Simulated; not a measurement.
# In3Cu: sliding across a plane

This session takes In3Cu and sets out to relax the cell and slide the crystal rigidly across a (1 1 0) plane.

Computed with an electronic-structure code (DFT PBE, scalar-relativistic, plane waves, PAW, unless a step's input says otherwise).

### Step 1. The starting structure

Symmetry: Pm-3m, No. 221, cubic system. The conventional cell has a = 4.483 Å, b = 4.483 Å, c = 4.483 Å, α = 90.00°, β = 90.00°, γ = 90.00°. Around In (site symmetry 4/mmm) lie 8 In at 3.17 Å and 4 Cu at 3.17 Å. Cu (site symmetry m-3m) has 12 In at 3.17 Å as nearest neighbours.

As a file:

```
In Cu
1.0
     4.48277    0.00000    0.00000
     0.00000    4.48277    0.00000
     0.00000    0.00000    4.48277
In Cu
3 1
Direct
  0.00000 0.50000 0.50000
  0.50000 0.00000 0.50000
  0.50000 0.50000 0.00000
  0.00000 0.00000 0.00000
```

Source of the structure: the Materials Project (structure only).

### Step 2. Quick check of gap, pressure and forces

The input, input.yaml:

```yaml
crystal:
  lattice:
    - [4.482767, 0.0, 0.0]
    - [0.0, 4.482767, 0.0]
    - [0.0, 0.0, 4.482767]
  atoms:
    - { symbol: In, position: [0.0, 0.5, 0.5] }
    - { symbol: In, position: [0.5, 0.0, 0.5] }
    - { symbol: In, position: [0.5, 0.5, 0.0] }
    - { symbol: Cu, position: [0.0, 0.0, 0.0] }
basis:
  ecutwfc: 420
kpoints:
  mp_grid: { grid: [4, 4, 4] }
hamiltonian:
  xc: pbe
scf:
  occupations: { method: gaussian, width: 0.1 }
output:
  forces: true
  stress: true
  eigenvalues: true
```

On the command line:

```
dft run input.yaml --threads 2 --pin off --max-ram 5120MiB --backend cpu --events-out ev --progress --plain --runs-dir out
```

Standard output (excerpt; [...] marks lines left out):

```text
[...]
SCF converged after 7 iterations
Free energy (F): -23418.025139 eV
[...]
E sigma→0 (E₀):  -23418.023395 eV
Entropy (-TS):   -0.003488 eV (-0.872 meV/atom)
Fermi energy:    11.415188 eV
[...]
--- Forces (eV/Å), atoms counted from 1 ---
  atom   1  In     0.00000000    -0.00000000     0.00000000
  atom   2  In     0.00000000    -0.00000000     0.00000000
  atom   3  In    -0.00000000    -0.00000000    -0.00000000
  atom   4  Cu    -0.00000000    -0.00000000    -0.00000000
[...]
--- Stress (GPa, compression-positive) ---
        1.086306       0.000000       0.000000
        0.000000       1.086306       0.000000
        0.000000       0.000000       1.086306
  P = ⅓ Tr σ = 1.0863 GPa (10.863 kbar)
--- Band table (eV; the first three rows and the last of 10) ---
[...]
```

Run time: 1.1 s. Hardware: 2 threads of Arm Neoverse V1, shared host; peak memory 0.41 GiB.

Read-out: pressure 1.1 GPa, largest force 0.00 eV/Å, gap on this mesh none (metal). By this gap the next run takes a mesh of 10×10×10.

### Step 3. Full relaxation

Edit input.yaml of step 2 so:

```diff
@@ -13,3 +13,3 @@
 kpoints:
-  mp_grid: { grid: [4, 4, 4] }
+  mp_grid: { grid: [10, 10, 10] }
 hamiltonian:
@@ -22 +22,6 @@
   eigenvalues: true
+relax:
+  adjacent_minimum: "off"
+  f_tol: 0.005
+  max_steps: 80
+  cell: { stress_tol: 0.05 }
```

On the command line:

```
dft run input.yaml --threads 2 --pin off --max-ram 5120MiB --backend cpu --events-out ev --progress --plain --runs-dir out
```

Standard output:

```text
Warning: RAYON_NUM_THREADS=2 ignored (pool sized by the plan → 2); use --threads N
Engine: dft, aarch64-unknown-linux-gnu
Pseudopotentials: kind: paw
Pseudopotential: In, paw, valence charge 13, recommended cutoff 420 eV (normal), In.paw
Pseudopotential: Cu, paw, valence charge 19, recommended cutoff 420 eV (normal), Cu.paw
Functional definition: PBE
  parameter kappa = 0.804
  parameter beta = 0.06672455060314922
  exchange = pbe_x(kappa = kappa, mu = beta*pi^2/3)
  correlation = pbe_c(beta = beta)
Crystal: 4 atoms, lattice volume = 90.082 Å³
Basis set: ecut = 420 eV, 1791 PW (Γ), exchange–correlation on 60×60×60 points (8 copies of the dense FFT grid, shifted against one another)
Bands: 35, of which v1, the nominal top of the filled ones, is band 29 counted from 1 (28 counted from 0)
Symmetry: 48 space group operations
Space group: Pm-3m (ITA 221), of the structure as read, at distance tolerance 4.5e-5 Å
k-points: 56 of 1000
Non-local potential: In, projectors of the file, l = 0: 2, l = 1: 2, l = 2: 2, l = 3: 2
Non-local potential: Cu, projectors of the file, l = 0: 3, l = 1: 2, l = 2: 3, l = 3: 1
PAW form: soft (Blöchl's): semilocal exchange-correlation on the pseudo side does not see the compensation charge
PAW one-centre angular grid: In, 590 points (default); XC on 64 Gauss nodes
PAW one-centre angular grid: Cu, 590 points (default); XC on 64 Gauss nodes
Initial density: superposition of atomic densities (neutral atoms: chi_scale 0, normalization atom), corrected by the library's trained network
Initial wavefunctions: pseudopotential atomic-orbital guess
Functional: x = pbe(κ = 0.804, μ = 0.2195149727645171), c = pbe(β = 0.06672455060314922)
SCF iter   1: F=—  HF=-23418.015950 eV  |F-HF|=—  |Δ(HF+E_count)|=         —  Δρ=1.18e-3  dr2=1.76e-3  ethr=1.77e-3  ⟨swp⟩=6.7  Hψ=8002  notcnv=0
preconditioner: auto → Kerker (q_TF=auto, 2.535 Å⁻¹)  [metal: Δε(μ)=0.045 eV  Ē_g=13.426 eV  σ=0.100 eV  W_gap=0.25  n_scr=26 (ndim 8)  ℏωp=27.7 eV  f_vac=0.000  D(μ)=1.24/eV (n_scr^D=6)]
SCF iter   2: F=—  HF=-23418.016336 eV  |F-HF|=—  |Δ(HF+E_count)|=   3.87e-4  Δρ=7.52e-4  dr2=9.43e-4  ethr=3.03e-6  ⟨swp⟩=2.3  Hψ=3775  notcnv=0  defer=1
SCF iter   3: F=—  HF=-23418.016312 eV  |F-HF|=—  |Δ(HF+E_count)|=   2.44e-5  Δρ=5.83e-4  dr2=4.32e-4  ethr=1.63e-6  ⟨swp⟩=2.0  Hψ=2313  notcnv=0  defer=1
SCF iter   4: F=—  HF=-23418.016262 eV  |F-HF|=—  |Δ(HF+E_count)|=   5.04e-5  Δρ=1.13e-4  dr2=7.54e-6  ethr=7.44e-7  ⟨swp⟩=2.0  Hψ=2448  notcnv=0  defer=1
SCF iter   5: F=—  HF=-23418.016219 eV  |F-HF|=—  |Δ(HF+E_count)|=   4.28e-5  Δρ=5.37e-5  dr2=1.60e-6  ethr=1.30e-8  ⟨swp⟩=2.0  Hψ=3453  notcnv=0  defer=1
SCF iter   6: F=—  HF=-23418.016219 eV  |F-HF|=—  |Δ(HF+E_count)|=   2.89e-7  Δρ=1.11e-5  dr2=1.15e-7  ethr=2.76e-9  ⟨swp⟩=2.0  Hψ=2450  notcnv=0  defer=1
SCF iter   7: F=-23418.016219 eV  HF=-23418.016219 eV  |F-HF|=1.18e-8  |Δ(HF+E_count)|=   4.61e-8  Δρ=5.10e-6  dr2=2.15e-8  ethr=1.72e-10  ⟨swp⟩=7.1  Hψ=6914  notcnv=0
SCF 1 converged in 7 iterations: F = -23418.016219 eV  dr2 = 2.15e-8
relax step   1: F+E_penalty+E_count = -23418.01621922 eV  Δ(F+E_penalty+E_count) = +0.000e0 eV  max|allowed force component| = 3.622e-29 eV/Å  Δτ_max = 0.0000 Å  P = +0.471 GPa  Ω = 90.082 Å³  (7 SCF iters, dr2 threshold 1.00e-7 eV, accepted)
Crystal: 4 atoms, lattice volume = 91.109 Å³
Initial density: handed on by an earlier stage of this run
Initial wavefunctions: those handed on with the density
iter 1 solved again at ethr=4.98e-6 eV; its pass at ethr=3.10e-3 eV (dr2=2.89e-3 eV) is discarded
SCF iter   1: F=—  HF=-23418.017651 eV  |F-HF|=—  |Δ(HF+E_count)|=         —  Δρ=1.91e-3  dr2=2.80e-3  ethr=4.98e-6  ⟨swp⟩=1.7  Hψ=9325  notcnv=0
preconditioner: auto → Kerker (q_TF=auto, 2.530 Å⁻¹)  [metal: Δε(μ)=0.059 eV  Ē_g=13.387 eV  σ=0.100 eV  W_gap=0.32  n_scr=26 (ndim 8)  ℏωp=27.5 eV  f_vac=0.000  D(μ)=1.21/eV (n_scr^D=6)]
SCF iter   2: F=—  HF=-23418.017285 eV  |F-HF|=—  |Δ(HF+E_count)|=   3.66e-4  Δρ=3.36e-4  dr2=1.77e-4  ethr=4.83e-6  ⟨swp⟩=2.0  Hψ=2278  notcnv=0
SCF iter   3: F=—  HF=-23418.017172 eV  |F-HF|=—  |Δ(HF+E_count)|=   1.13e-4  Δρ=3.09e-4  dr2=1.28e-4  ethr=3.06e-7  ⟨swp⟩=2.1  Hψ=3501  notcnv=0
SCF iter   4: F=—  HF=-23418.017153 eV  |F-HF|=—  |Δ(HF+E_count)|=   1.92e-5  Δρ=8.02e-5  dr2=4.74e-6  ethr=2.21e-7  ⟨swp⟩=2.0  Hψ=2299  notcnv=0
SCF iter   5: F=—  HF=-23418.017155 eV  |F-HF|=—  |Δ(HF+E_count)|=   2.09e-6  Δρ=2.33e-5  dr2=5.02e-7  ethr=8.18e-9  ⟨swp⟩=2.0  Hψ=3588  notcnv=0
SCF iter   6: F=-23418.017155 eV  HF=-23418.017155 eV  |F-HF|=1.12e-8  |Δ(HF+E_count)|=   7.38e-8  Δρ=4.81e-6  dr2=3.83e-8  ethr=6.90e-10  ⟨swp⟩=5.1  Hψ=7249  notcnv=0
SCF 2 converged in 6 iterations: F = -23418.017155 eV  dr2 = 3.83e-8
relax step   2: F+E_penalty+E_count = -23418.01715499 eV  Δ(F+E_penalty+E_count) = -9.358e-4 eV  max|allowed force component| = 5.141e-29 eV/Å  Δτ_max = 0.0000 Å  P = -0.067 GPa  Ω = 91.109 Å³  energy of the carried Pulay correction = -3.394e-4 eV  (6 SCF iters, dr2 threshold 4.00e-7 eV, accepted)
Crystal: 4 atoms, lattice volume = 90.980 Å³
iter 1 solved again at ethr=7.31e-8 eV; its pass at ethr=3.10e-3 eV (dr2=4.24e-5 eV) is discarded
SCF iter   1: F=—  HF=-23418.017274 eV  |F-HF|=—  |Δ(HF+E_count)|=         —  Δρ=2.37e-4  dr2=4.26e-5  ethr=7.31e-8  ⟨swp⟩=2.0  Hψ=9033  notcnv=0
preconditioner: auto → Kerker (q_TF=auto, 2.531 Å⁻¹)  [metal: Δε(μ)=0.059 eV  Ē_g=13.383 eV  σ=0.100 eV  W_gap=0.32  n_scr=26 (ndim 8)  ℏωp=27.5 eV  f_vac=0.000  D(μ)=1.22/eV (n_scr^D=6)]
SCF iter   2: F=—  HF=-23418.017226 eV  |F-HF|=—  |Δ(HF+E_count)|=   4.82e-5  Δρ=3.98e-5  dr2=2.32e-6  ethr=7.31e-8  ⟨swp⟩=2.0  Hψ=2289  notcnv=0
SCF iter   3: F=—  HF=-23418.017225 eV  |F-HF|=—  |Δ(HF+E_count)|=   1.48e-6  Δρ=3.63e-5  dr2=1.74e-6  ethr=4.00e-9  ⟨swp⟩=2.0  Hψ=3575  notcnv=0
SCF iter   4: F=—  HF=-23418.017225 eV  |F-HF|=—  |Δ(HF+E_count)|=   2.45e-7  Δρ=9.35e-6  dr2=5.81e-8  ethr=3.00e-9  ⟨swp⟩=2.0  Hψ=2297  notcnv=0
iter 5 did not close the SCF: its close was put off for the readings that it lacked (scf_convergence_deferred on its scf_iter line)
SCF iter   5: F=-23418.017225 eV  HF=-23418.017225 eV  |F-HF|=7.42e-10  |Δ(HF+E_count)|=   3.03e-8  Δρ=2.56e-6  dr2=4.99e-9  ethr=1.00e-10  ⟨swp⟩=2.0  Hψ=3589  notcnv=0
SCF iter   6: F=-23418.017225 eV  HF=-23418.017225 eV  |F-HF|=8.00e-11  |Δ(HF+E_count)|=   1.31e-9  Δρ=5.03e-7  dr2=3.62e-10  ethr=8.61e-12  ⟨swp⟩=2.6  Hψ=6181  notcnv=0
SCF 3 converged in 6 iterations: F = -23418.017225 eV  dr2 = 3.62e-10
relax step   3: F+E_penalty+E_count = -23418.01722454 eV  Δ(F+E_penalty+E_count) = -6.955e-5 eV  max|allowed force component| = 8.336e-29 eV/Å  Δτ_max = 0.0000 Å  P = -0.001 GPa  Ω = 90.980 Å³  energy of the carried Pulay correction = -2.971e-4 eV  (6 SCF iters, dr2 threshold 1.11e-8 eV, accepted)
Basis set: ecut = 420 eV, 1791 PW (Γ), exchange–correlation on 64×64×64 points (8 copies of the dense FFT grid, shifted against one another)
Initial wavefunctions: pseudopotential atomic-orbital guess (no wavefunctions were taken with the density)
iter 1 solved again at ethr=8.07e-8 eV; its pass at ethr=3.10e-3 eV (dr2=4.68e-5 eV) is discarded
SCF iter   1: F=—  HF=-23418.017363 eV  |F-HF|=—  |Δ(HF+E_count)|=         —  Δρ=1.62e-4  dr2=5.50e-7  ethr=8.07e-8  ⟨swp⟩=3.0  Hψ=13322  notcnv=0
preconditioner: auto → Kerker (q_TF=auto, 2.531 Å⁻¹)  [metal: Δε(μ)=0.059 eV  Ē_g=13.384 eV  σ=0.100 eV  W_gap=0.32  n_scr=26 (ndim 8)  ℏωp=27.5 eV  f_vac=0.000  D(μ)=1.22/eV (n_scr^D=6)]
SCF iter   2: F=—  HF=-23418.017476 eV  |F-HF|=—  |Δ(HF+E_count)|=   1.13e-4  Δρ=8.24e-5  dr2=1.57e-7  ethr=9.48e-10  ⟨swp⟩=1.9  Hψ=2463  notcnv=0
SCF iter   3: F=—  HF=-23418.017512 eV  |F-HF|=—  |Δ(HF+E_count)|=   3.57e-5  Δρ=7.66e-6  dr2=1.35e-8  ethr=2.71e-10  ⟨swp⟩=2.0  Hψ=2305  notcnv=0
SCF iter   4: F=—  HF=-23418.017512 eV  |F-HF|=—  |Δ(HF+E_count)|=   1.53e-7  Δρ=1.04e-6  dr2=4.30e-10  ethr=2.32e-11  ⟨swp⟩=2.0  Hψ=3582  notcnv=0
SCF iter   5: F=—  HF=-23418.017512 eV  |F-HF|=—  |Δ(HF+E_count)|=   2.00e-9  Δρ=3.31e-7  dr2=6.29e-11  ethr=1.00e-12  ⟨swp⟩=2.9  Hψ=3633  notcnv=0
SCF iter   6: F=-23418.017512 eV  HF=-23418.017512 eV  |F-HF|=1.09e-11  |Δ(HF+E_count)|=  4.37e-11  Δρ=1.01e-7  dr2=8.43e-12  ethr=1.00e-12  ⟨swp⟩=4.1  Hψ=6094  notcnv=0
SCF 4 converged in 6 iterations: F = -23418.017512 eV  dr2 = 8.43e-12
relax step   4: F+E_penalty+E_count = -23418.01751178 eV  Δ(F+E_penalty+E_count) = -2.872e-4 eV  max|allowed force component| = 1.782e-28 eV/Å  Δτ_max = 0.0000 Å  P = -0.003 GPa  Ω = 90.980 Å³  stress off target by 2.91e-3 GPa  SCF on the basis re-selected at this cell (its energy is not comparable with the rows above)  (6 SCF iters)
basis re-selected at this cell: Δ(F+E_penalty+E_count) = -2.872e-4 eV, ΔP = -0.002 GPa vs the last step (what re-selecting the basis moved, of the pressure what is left beyond the Pulay correction that the steps carried, after the strain that the cell walked since its last selection, with what the two solves' SCF thresholds leave and, on support functions, any second-order correction that the steps lacked; it is no measure of the basis error at this ecutwfc). The dense FFT grid was sized anew with the basis: this SCF ran on 32×32×32 points, the steps before it on 30×30×30, so part of this shift can come from that change (see relax.cell in the input reference). This SCF's stress stands 2.91e-3 GPa from its target on what of the cell is left free (relax.cell.stress_tol is 5.00e-2 GPa) and its largest allowed force component is 1.78e-28 eV/Å (relax.f_tol is 5.00e-3 eV/Å): within both
SCF converged after 6 iterations
Free energy (F): -23418.017512 eV
Harris-Foulkes:  -23418.017512 eV  (|F-HF|=1.09e-11)
Internal energy: -23418.011398 eV  (E = F + TS)
E sigma→0 (E₀):  -23418.014455 eV
Entropy (-TS):   -0.006114 eV (-1.528 meV/atom)
Fermi energy:    10.983945 eV
--- Per-component energies (eV) ---
  E_band       = -504.605942
  E_kinetic    = 1024.572287
  E_local      = -8363.327997  (includes V_loc(G=0)·N_el)
  E_nonlocal   = 1496.835866
  E_hartree    = 3558.068290
  E_xc         = -735.101286
  E_vxc        = -412.413025  (∫ρ·V_xc dr)
  E_paw        = -14129.094718  (= ΣΔE_a)
  E_vpaw       = -1366.410269  (= ΣTr[D̂ρ^β])
  E_aug_tail   = 0.000388  (compensation charges beyond the density's cutoff)
  E_ewald      = -6269.964228
  E_smearing   = -0.006114  (= −TS)
  E_closure    = 0.000000  (closes the sum)
  Σ components = -23418.017512   (vs F -23418.017512, Δ=0.00e0)
--- Forces (eV/Å), atoms counted from 1 ---
  atom   1  In    -0.00000000    -0.00000000    -0.00000000
  atom   2  In     0.00000000    -0.00000000     0.00000000
  atom   3  In     0.00000000     0.00000000    -0.00000000
  atom   4  Cu    -0.00000000    -0.00000000     0.00000000
  max |Σ_I F_I| component: 1.29e-28 eV/Å
--- Stress (GPa, compression-positive) ---
       -0.002908      -0.000000      -0.000000
       -0.000000      -0.002908      -0.000000
       -0.000000      -0.000000      -0.002908
  P = ⅓ Tr σ = -0.0029 GPa (-0.029 kbar)
--- Band table (eV; the first three rows and the last of 56) ---
  k-point 0: bands = ["-101.2056", "-58.5983", "-58.5983", "-58.5983", "-3.9352", "-3.9257", "-3.9257", "-3.9257", "-3.7068", "-3.7068", "-3.4833", "-3.4833", "-3.4833", "-3.3958", "-3.3958", "-3.2611", "-3.2143", "-3.2143", "-3.2143", "1.4016", "8.0455", "8.0455", "8.6205", "8.6205", "8.6205", "9.2129", "9.2129", "9.2129", "10.2714", "10.2714", "11.5345", "16.0435", "16.0435", "16.0435", "16.6477"]
  k-point 1: bands = ["-101.2056", "-58.5983", "-58.5983", "-58.5983", "-3.9228", "-3.9228", "-3.9110", "-3.9110", "-3.7043", "-3.6964", "-3.4862", "-3.4842", "-3.4842", "-3.4053", "-3.3955", "-3.2695", "-3.2335", "-3.2335", "-3.2143", "1.4794", "7.6169", "8.0715", "8.5621", "8.5621", "8.6203", "8.7686", "9.3645", "9.3645", "10.2720", "10.8410", "12.0381", "15.6653", "15.7480", "15.7480", "16.1809"]
  k-point 2: bands = ["-101.2056", "-58.5983", "-58.5983", "-58.5983", "-3.9152", "-3.8879", "-3.8682", "-3.8682", "-3.6975", "-3.6668", "-3.4939", "-3.4871", "-3.4871", "-3.4332", "-3.3948", "-3.2936", "-3.2876", "-3.2876", "-3.2143", "1.7130", "6.5340", "8.1428", "8.4659", "8.4659", "8.6199", "8.6288", "9.7384", "9.7384", "10.2740", "11.1829", "13.5106", "14.8428", "14.8428", "14.9144", "15.2841"]
  k-point 55: bands = ["-101.2055", "-58.5983", "-58.5983", "-58.5983", "-3.7989", "-3.7989", "-3.7989", "-3.7594", "-3.7059", "-3.7059", "-3.7059", "-3.4663", "-3.4663", "-3.4663", "-3.4202", "-3.4202", "-3.2592", "-3.2592", "-3.2592", "6.4900", "6.4900", "6.4900", "7.1592", "8.1674", "8.1674", "8.1674", "8.6829", "8.6829", "9.1651", "9.1651", "9.1651", "9.8081", "20.6525", "20.6525", "21.2773"]
--- Relaxed structure (3 steps of the walk, 3 accepted, 1 SCFs on fresh bases) ---
  F+E_penalty+E_count = -23418.01751178 eV   max|allowed force component| = 1.782e-28 eV/Å   (the final SCF, on the basis selected at the relaxed cell)
  cell:  # Å, volume = 90.9802 Å³
    - [4.497615929768082, -4.49383653690355e-34, -6.419766481290786e-35]
    - [-4.49383653690355e-34, 4.497615929768082, -3.209883240645393e-35]
    - [-1.2839532962581572e-34, -3.209883240645393e-35, 4.497615929768082]
  atoms:
    - { symbol: In, position: [1.398534254306648e-36, 0.49999999999999994, 0.49999999999999994] }
    - { symbol: In, position: [0.49999999999999994, -5.817902498627418e-36, 0.49999999999999994] }
    - { symbol: In, position: [0.49999999999999994, 0.49999999999999994, -1.3425928842687901e-36] }
    - { symbol: Cu, position: [-1.2922456511181529e-35, 1.3425928843413418e-36, 1.3425928843078641e-36] }
```

Run time: 20 s. Hardware: 2 threads of Arm Neoverse V1, shared host; peak memory 0.52 GiB.

The steps of the relaxation:

| step | E - E(step 1) (eV/cell) | largest force component (eV/Å) | pressure (GPa) | volume (Å³) |
| --- | --- | --- | --- | --- |
| 1 | 0.0000 | 0.0000 | 0.47 | 90.08 |
| 2 | -0.0009 | 0.0000 | -0.07 | 91.11 |
| 3 | -0.0010 | 0.0000 | 0.00 | 90.98 |
| 4 | -0.0013 | 0.0000 | 0.00 | 90.98 |

Step 1 is the start. Step 4 repeats the geometry before it on a plane-wave basis chosen anew for that cell, so its energy need not be comparable with the rows above.

|  | before | after | change |
| --- | --- | --- | --- |
| a (Å) | 4.483 | 4.498 | +0.3 % |
| b (Å) | 4.483 | 4.498 | +0.3 % |
| c (Å) | 4.483 | 4.498 | +0.3 % |
| volume (Å³/atom) | 22.52 | 22.75 | +1.0 % |
| shortest distance (Å) | 3.170 | 3.180 | +0.3 % |
| space group (0.01 Å) | Pm-3m | Pm-3m | same |

Forces and stress were held to the start's 48 operations: a distortion of lower symmetry was not tested.

### Step 4. Changing settings: ecutrho_ratio 6

The input, input.yaml:

```yaml
crystal:
  lattice:
    - [4.4976159298, 0.0, 0.0]
    - [0.0, 4.4976159298, 0.0]
    - [0.0, 0.0, 4.4976159298]
  atoms:
    - { symbol: In, position: [0.0, 0.5, 0.5] }
    - { symbol: In, position: [0.5, 0.0, 0.5] }
    - { symbol: In, position: [0.5, 0.5, 0.0] }
    - { symbol: Cu, position: [0.0, 0.0, 0.0] }
basis:
  ecutwfc: 420
  ecutrho_ratio: 6
kpoints:
  mp_grid: { grid: [10, 10, 10] }
hamiltonian:
  xc: pbe
scf:
  occupations: { method: gaussian, width: 0.1 }
output:
  forces: true
  eigenvalues: true
  stress: true
```

On the command line:

```
dft run input.yaml --threads 2 --pin off --max-ram 5120MiB --backend cpu --events-out ev --progress --plain --runs-dir out
```

Standard output (excerpt; [...] marks lines left out):

```text
Warning: RAYON_NUM_THREADS=2 ignored (pool sized by the plan → 2); use --threads N
[...]
[... 4 set-up lines as earlier in the session ...]
[...]
Crystal: 4 atoms, lattice volume = 90.980 Å³
[...]
--- Forces (eV/Å), atoms counted from 1 ---
  atom   1  In     0.00000000     0.00000000    -0.00000000
  atom   2  In     0.00000000    -0.00000000     0.00000000
  atom   3  In     0.00000000     0.00000000     0.00000000
  atom   4  Cu    -0.00000000     0.00000000     0.00000000
[...]
--- Stress (GPa, compression-positive) ---
       -0.003014       0.000000       0.000000
        0.000000      -0.003014       0.000000
        0.000000       0.000000      -0.003014
  P = ⅓ Tr σ = -0.0030 GPa (-0.030 kbar)
--- Band table (eV; the first three rows and the last of 56) ---
[...]
```

Wall time 5 s (2 threads of Arm Neoverse V1, shared host); peak memory 0.52 GiB.

| run | ending | energy change | pressure (GPa) | gap (eV) | force (eV/Å) | cycles | time |
| --- | --- | --- | --- | --- | --- | --- | --- |
| step 3 | converged | 0 | 0.0 | 0.00 | 0.00 | - | 20 s |
| variant | converged | 0.0 meV/atom | 0.0 | 0.00 | 0.00 | 7 | 5 s |

Changing the numerical grids hardly moves the energy: 0.0 meV/atom.

(Continued in part 2 of 3.)
